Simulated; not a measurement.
# Ba2CuTeO6 (I4/m): which magnetic order lies lowest, part 2 of 2

Which of a few magnetic orders of Ba2CuTeO6 (I4/m) is lowest at one geometry?

DFT PBE+U (U_eff = 4 eV on Cu 3d), scalar-relativistic, plane waves, PAW.

### Step 11. Ferromagnetic, larger cell

input.yaml reads:

```yaml
crystal:
  lattice:
    - [2.8093678264, -2.8093678264, -4.5149511171]
    - [2.8093678264, 2.8093678264, -4.5149511171]
    - [5.6187356527, 0.0, 9.0299022343]
  atoms:
    - { symbol: Ba, position: [-0.625, 0.375, 0.125] }
    - { symbol: Ba, position: [0.125, 0.125, 0.375] }
    - { symbol: Cu, position: [0.0, 0.0, 0.0], spin: 1.0 }
    - { symbol: Te, position: [-0.25, -0.25, 0.25] }
    - { symbol: O, position: [-0.0723916892, 0.3610363691, 0.1443223399] }
    - { symbol: O, position: [0.1029983055, -0.3197123347, 0.3916429854] }
    - { symbol: O, position: [-0.4276083108, 0.1389636309, 0.3556776601] }
    - { symbol: O, position: [-0.6029983055, 0.8197123347, 0.1083570146] }
    - { symbol: O, position: [-0.1427967929, -0.1427967929, 0.1427967929] }
    - { symbol: O, position: [-0.3572032071, -0.3572032071, 0.3572032071] }
    - { symbol: Ba, position: [-0.125, 0.875, 0.625] }
    - { symbol: Ba, position: [0.625, 0.625, 0.875] }
    - { symbol: Cu, position: [0.5, 0.5, 0.5], spin: 1.0 }
    - { symbol: Te, position: [0.25, 0.25, 0.75] }
    - { symbol: O, position: [0.4276083108, 0.8610363691, 0.6443223399] }
    - { symbol: O, position: [0.6029983055, 0.1802876653, 0.8916429854] }
    - { symbol: O, position: [0.0723916892, 0.6389636309, 0.8556776601] }
    - { symbol: O, position: [-0.1029983055, 1.3197123347, 0.6083570146] }
    - { symbol: O, position: [0.3572032071, 0.3572032071, 0.6427967929] }
    - { symbol: O, position: [0.1427967929, 0.1427967929, 0.8572032071] }
basis:
  ecutwfc: 420
  ecutrho_ratio: 4
kpoints:
  mp_grid: { grid: [4, 4, 2] }
hamiltonian:
  xc: pbe
  hubbard: { sites: [{ species: Cu, l: d, u_eff: 4.0 }] }
scf:
  occupations: { method: gaussian, width: 0.05 }
  lower_state_search: "off"
output:
  forces: true
  stress: true
  eigenvalues: true
  populations: true
  hubbard: { sites: [{ species: Cu, l: d }] }
magnetization:
  spin_polarized: true
checkpoint:
  read: start.run
  write: ck
  compress: false
  write_wavefunctions: false
  write_every: 100000
```

start.run holds the state that an earlier run reached from these same starting moments.

Run with:

```
$ dft run input.yaml --threads 8 --pin off --max-ram 22528MiB --backend cpu --events-out ev --progress --plain --runs-dir out
```

Output, cut to the lines that bear on the results:

```text
Warning: RAYON_NUM_THREADS=8 ignored (pool sized by the plan → 8); use --threads N
Ba: projections on atomic orbitals take those of the free atom [Kr 4d10] 5s2 5p6 6s2, of charge +0.00 (hamiltonian.pseudopotentials.projection_atoms); the dataset's partial waves leave at most 9.7e-6 of an orbital's norm unspanned inside its sphere
[...]
  Cu12 d_3D: site group C4h (4/m); on the run's cell Ci (-1)
  Cu12 d_3D up     Tr n = 4.9628  λ = 0.984 0.986 0.997 0.998 0.998  [2× z2 0.50 Ag(0.50)/Ag(1.00) | 3× xz 0.33 Eg(0.67)/Ag(1.00)]
  Cu12 d_3D dn     Tr n = 4.3859  λ = 0.413 0.981 0.995 0.998 0.998  [xy 0.98 Bg(1.00)/Ag(1.00) | z2 1.00 Ag(1.00)/Ag(1.00) | 3× xz 0.33 Eg(0.67)/Ag(1.00)]
  Tr n, λ and their labels are of the run-group-symmetrised matrices; stabiliser: 4 of 8 elements of G0×{1,Θ} (closed), max defect 1.3e-15 at τ = 2.0e-3
```

Wall time 24 s (8 threads of AMD EPYC 7R43 (Zen 3), shared host); peak memory 2.4 GiB.

Result: volume 14.254 Å³/atom, pressure 0.07 GPa, mesh gap 0.46 eV, moments in the atoms' spheres Cu 0.62; O 0.07 μB.

### Step 12. Coarse mesh, to find the state of the open shells

input.yaml, as its differences from that of step 11:

```diff
@@ -18,3 +18,3 @@
     - { symbol: Ba, position: [0.625, 0.625, 0.875] }
-    - { symbol: Cu, position: [0.5, 0.5, 0.5], spin: 1.0 }
+    - { symbol: Cu, position: [0.5, 0.5, 0.5], spin: -1.0 }
     - { symbol: Te, position: [0.25, 0.25, 0.75] }
@@ -30,3 +30,3 @@
 kpoints:
-  mp_grid: { grid: [4, 4, 2] }
+  mp_grid: { grid: [3, 3, 2] }
 hamiltonian:
@@ -36,3 +36,2 @@
   occupations: { method: gaussian, width: 0.05 }
-  lower_state_search: "off"
 output:
@@ -45,7 +44 @@
   spin_polarized: true
-checkpoint:
-  read: start.run
-  write: ck
-  compress: false
-  write_wavefunctions: false
-  write_every: 100000
```

Run with:

```
$ dft run input.yaml --threads 8 --pin off --max-ram 22528MiB --backend cpu --events-out ev --progress --plain --runs-dir out
```

Output, cut to the lines that bear on the results:

```text
Warning: RAYON_NUM_THREADS=8 ignored (pool sized by the plan → 8); use --threads N
Ba: projections on atomic orbitals take those of the free atom [Kr 4d10] 5s2 5p6 6s2, of charge +0.00 (hamiltonian.pseudopotentials.projection_atoms); the dataset's partial waves leave at most 9.7e-6 of an orbital's norm unspanned inside its sphere
[...]
  Cu2 d_3D dn     Tr n = 4.3885  λ = 0.414 0.983 0.995 0.998 0.998  [xy 0.98 Bg(1.00)/Ag(1.00) | 4× xz 0.25 Eg(0.50)/Ag(1.00)]
  Cu12 d_3D: site group C4h (4/m); on the run's cell Ci (-1)
  Cu12 d_3D up     Tr n = 4.3885  λ = 0.414 0.983 0.995 0.998 0.998  [xy 0.98 Bg(1.00)/Ag(1.00) | 4× xz 0.25 Eg(0.50)/Ag(1.00)]
  Cu12 d_3D dn     Tr n = 4.9597  λ = 0.982 0.985 0.997 0.998 0.998  [5× z2 0.20 Bg(0.40)/Ag(1.00)]
  Tr n, λ and their labels are of the run-group-symmetrised matrices; stabiliser: 4 of 8 elements of G0×{1,Θ} (closed), max defect 2.3e-5 at τ = 3.5e-3
```

Wall time 23 s (8 threads of AMD EPYC 7R43 (Zen 3), shared host); peak memory 2 GiB.

Read off: volume 14.254 Å³/atom, pressure 0.03 GPa, gap on the mesh 0.81 eV, moments in the atoms' spheres Cu 0.61, -0.61; O 0.07, -0.07 μB.

### Step 13. Antiferromagnetic, propagation vector (1/2, 0, 1/2)

input.yaml, as its differences from that of step 12:

```diff
@@ -30,3 +30,3 @@
 kpoints:
-  mp_grid: { grid: [3, 3, 2] }
+  mp_grid: { grid: [4, 4, 2] }
 hamiltonian:
@@ -36,2 +36,3 @@
   occupations: { method: gaussian, width: 0.05 }
+  lower_state_search: "off"
 output:
@@ -44 +45,7 @@
   spin_polarized: true
+checkpoint:
+  read: start.run
+  write: ck
+  compress: false
+  write_wavefunctions: false
+  write_every: 100000
```

start.run holds the state that an earlier run reached from these same starting moments.

Run with:

```
$ dft run input.yaml --threads 8 --pin off --max-ram 22528MiB --backend cpu --events-out ev --progress --plain --runs-dir out
```

Output, cut to the lines that bear on the results:

```text
Warning: RAYON_NUM_THREADS=8 ignored (pool sized by the plan → 8); use --threads N
Ba: projections on atomic orbitals take those of the free atom [Kr 4d10] 5s2 5p6 6s2, of charge +0.00 (hamiltonian.pseudopotentials.projection_atoms); the dataset's partial waves leave at most 9.7e-6 of an orbital's norm unspanned inside its sphere
[...]
  Cu12 d_3D: site group C4h (4/m); on the run's cell Ci (-1)
  Cu12 d_3D up     Tr n = 4.3879  λ = 0.413 0.983 0.995 0.998 0.998  [xy 0.98 Bg(1.00)/Ag(1.00) | z2 1.00 Ag(1.00)/Ag(1.00) | 3× xz 0.33 Eg(0.67)/Ag(1.00)]
  Cu12 d_3D dn     Tr n = 4.9596  λ = 0.982 0.985 0.997 0.998 0.998  [2× z2 0.50 Bg(0.50)/Ag(1.00) | 3× xz 0.33 Eg(0.67)/Ag(1.00)]
  Tr n, λ and their labels are of the run-group-symmetrised matrices; stabiliser: 4 of 8 elements of G0×{1,Θ} (closed), max defect 1.5e-5 at τ = 1.8e-3
```

Run time: 29 s. Hardware: 8 threads of AMD EPYC 7R43 (Zen 3), shared host; peak memory 2.5 GiB.

Read off: volume 14.254 Å³/atom, pressure 0.02 GPa, gap on the mesh 0.62 eV, moments in the atoms' spheres Cu 0.61, -0.61; O 0.06, -0.06 μB.

In this order, neighbours among magnetic atoms: 6 of 12 parallel, 0 of 6 parallel (shell by shell, nearest first).

### Step 14. The orders side by side

Orders of one name are numbered as they were run above.

```csv
order,above the lowest (meV/atom),largest moment (μB),pressure (GPa),gap on the mesh (eV),order kept
ferromagnetic,1.0,0.62,0.1,0.48,yes
"antiferromagnetic, propagation vector (1, 1, 1)",1.2,0.61,0.1,0.51,yes
"antiferromagnetic, propagation vector (1/2, 1/2, 0)",0.0,0.61,0.0,0.78,yes
"antiferromagnetic, propagation vector (1/2, 0, 1/2)",0.5,0.61,0.0,0.62,yes
```

The first row is the run of the earlier session that started with parallel moments (-2891.0698 eV/atom). A larger cell is measured against the parallel state in that same cell where that was run, so that mesh errors cancel.

The work goes on in this order: antiferromagnetic, propagation vector (1/2, 1/2, 0), the lowest.

### Step 15. Seeking zero pressure in the chosen order

input.yaml reads:

```yaml
crystal:
  lattice:
    - [-2.8093678264, 2.8093678264, -4.5149511171]
    - [-2.8093678264, 2.8093678264, 4.5149511171]
    - [5.6187356527, 5.6187356527, 0.0]
  atoms:
    - { symbol: Ba, position: [0.0, 0.5, 0.25] }
    - { symbol: Ba, position: [-0.5, 0.0, 0.25] }
    - { symbol: Cu, position: [0.0, 0.0, 0.0], spin: 0.67 }
    - { symbol: Te, position: [-0.5, 0.5, 0.0] }
    - { symbol: O, position: [-0.0359653253, -0.0359653253, 0.2526793545] }
    - { symbol: O, position: [-0.7473206455, 0.2526793545, 0.0359653253] }
    - { symbol: O, position: [-0.4640346747, 0.5359653253, 0.2473206455] }
    - { symbol: O, position: [0.2473206455, 0.2473206455, 0.4640346747] }
    - { symbol: O, position: [-0.2855935859, 0.2855935859, 0.0] }
    - { symbol: O, position: [-0.7144064141, 0.7144064141, 0.0] }
    - { symbol: Ba, position: [0.5, 1.0, 0.75] }
    - { symbol: Ba, position: [0.0, 0.5, 0.75] }
    - { symbol: Cu, position: [0.5, 0.5, 0.5], spin: -0.67 }
    - { symbol: Te, position: [0.0, 1.0, 0.5] }
    - { symbol: O, position: [0.4640346747, 0.4640346747, 0.7526793545] }
    - { symbol: O, position: [-0.2473206455, 0.7526793545, 0.5359653253] }
    - { symbol: O, position: [0.0359653253, 1.0359653253, 0.7473206455] }
    - { symbol: O, position: [0.7473206455, 0.7473206455, 0.9640346747] }
    - { symbol: O, position: [0.2144064141, 0.7855935859, 0.5] }
    - { symbol: O, position: [-0.2144064141, 1.2144064141, 0.5] }
basis:
  ecutwfc: 420
  ecutrho_ratio: 4
kpoints:
  mp_grid: { grid: [4, 4, 4] }
hamiltonian:
  xc: pbe
  hubbard: { sites: [{ species: Cu, l: d, u_eff: 4.0 }] }
scf:
  occupations: { method: gaussian, width: 0.05 }
  lower_state_search: "off"
output:
  forces: true
  stress: true
  eigenvalues: true
  populations: true
magnetization:
  spin_polarized: true
relax:
  f_tol: 0.01
  max_steps: 30
  cell: { stress_tol: 0.05 }
checkpoint:
  read: start.run
  write: ck
  compress: false
  write_wavefunctions: false
  write_every: 100000
```

start.run is the folder with the converged state of an earlier run on this cell.

Run with:

```
$ dft run input.yaml --threads 8 --pin off --max-ram 22528MiB --backend cpu --events-out ev --progress --plain --runs-dir out
```

Output, cut to the lines that bear on the results:

```text
Warning: checkpoint.read: spin seed differs: saved 9a467f9c5209…, current 4ad9624fa84b…; the loaded state replaces the seed-built initial guess (but the starting_ns of a DFT+U solve that opens without the state's occupation matrices), so the run may converge into the producing seed's [...]
Warning: RAYON_NUM_THREADS=8 ignored (pool sized by the plan → 8); use --threads N
[...]
     2     Cu     17.8590     0.5637
     3     Te     13.4582    -0.0007
     4      O      7.0204     0.0459
     5      O      7.0202     0.0450
     6      O      7.0204    -0.0459
     7      O      7.0203    -0.0450
     8      O      7.0462     0.0004
     9      O      7.0462     0.0004
    10     Ba      8.2655     0.0000
    11     Ba      8.2655     0.0000
    12     Cu     17.8591    -0.5636
    13     Te     13.4582     0.0007
    14      O      7.0204    -0.0459
    15      O      7.0203    -0.0450
    16      O      7.0204     0.0459
    17      O      7.0202     0.0450
    18      O      7.0462    -0.0004
    19      O      7.0462    -0.0004
  spilling = 0.010747 (of n_electrons = 182.000000)
```

It took 3 min on 8 threads of AMD EPYC 7R43 (Zen 3), shared host; peak memory 2.7 GiB.

How the relaxation went:

```
step  energy from step 1 (meV/atom)  largest force component (eV/Å)  pressure (GPa)  volume (Å³/atom)
   1                            0.0                           0.055           -0.02            14.254
   2                           -0.1                           0.034           -0.15            14.265
   3                           -0.3                           0.039            0.13            14.204
   4                           -0.3                           0.011           -0.04            14.237
   5                           -0.3                           0.003            0.00            14.233
   6                           -0.2                           0.003           -0.01            14.233
```

Step 1 is the start. Step 6 repeats the geometry before it on a plane-wave basis chosen anew for the final cell, which shifts the energy by +0.1 meV/atom.

This gives: volume 14.233 Å³/atom, pressure -0.01 GPa, mesh gap 0.75 eV, moments in the atoms' spheres Cu 0.61, -0.61 μB.

### Step 16. Results

This closing draws on all 2 parts.

| quantity | value |
| --- | --- |
| orders tried | 4 |
| lowest | antiferromagnetic, propagation vector (1/2, 1/2, 0) |
| largest moment there | 0.61 μB |
| next above it | antiferromagnetic, propagation vector (1/2, 0, 1/2), 0.5 meV/atom |
| volume in the chosen order | 14.23 Å³/atom at -0.01 GPa |

**Reading.** Of the orders that kept their pattern, the lowest is: antiferromagnetic, propagation vector (1/2, 1/2, 0). The next lies 0.5 meV/atom higher, too close to settle here. Only these orders were tried, at zero temperature; the one found in experiment may not be among them. With a Hubbard U or exact exchange the result depends on the state in which the open shell ends, and a lower one can't be excluded.
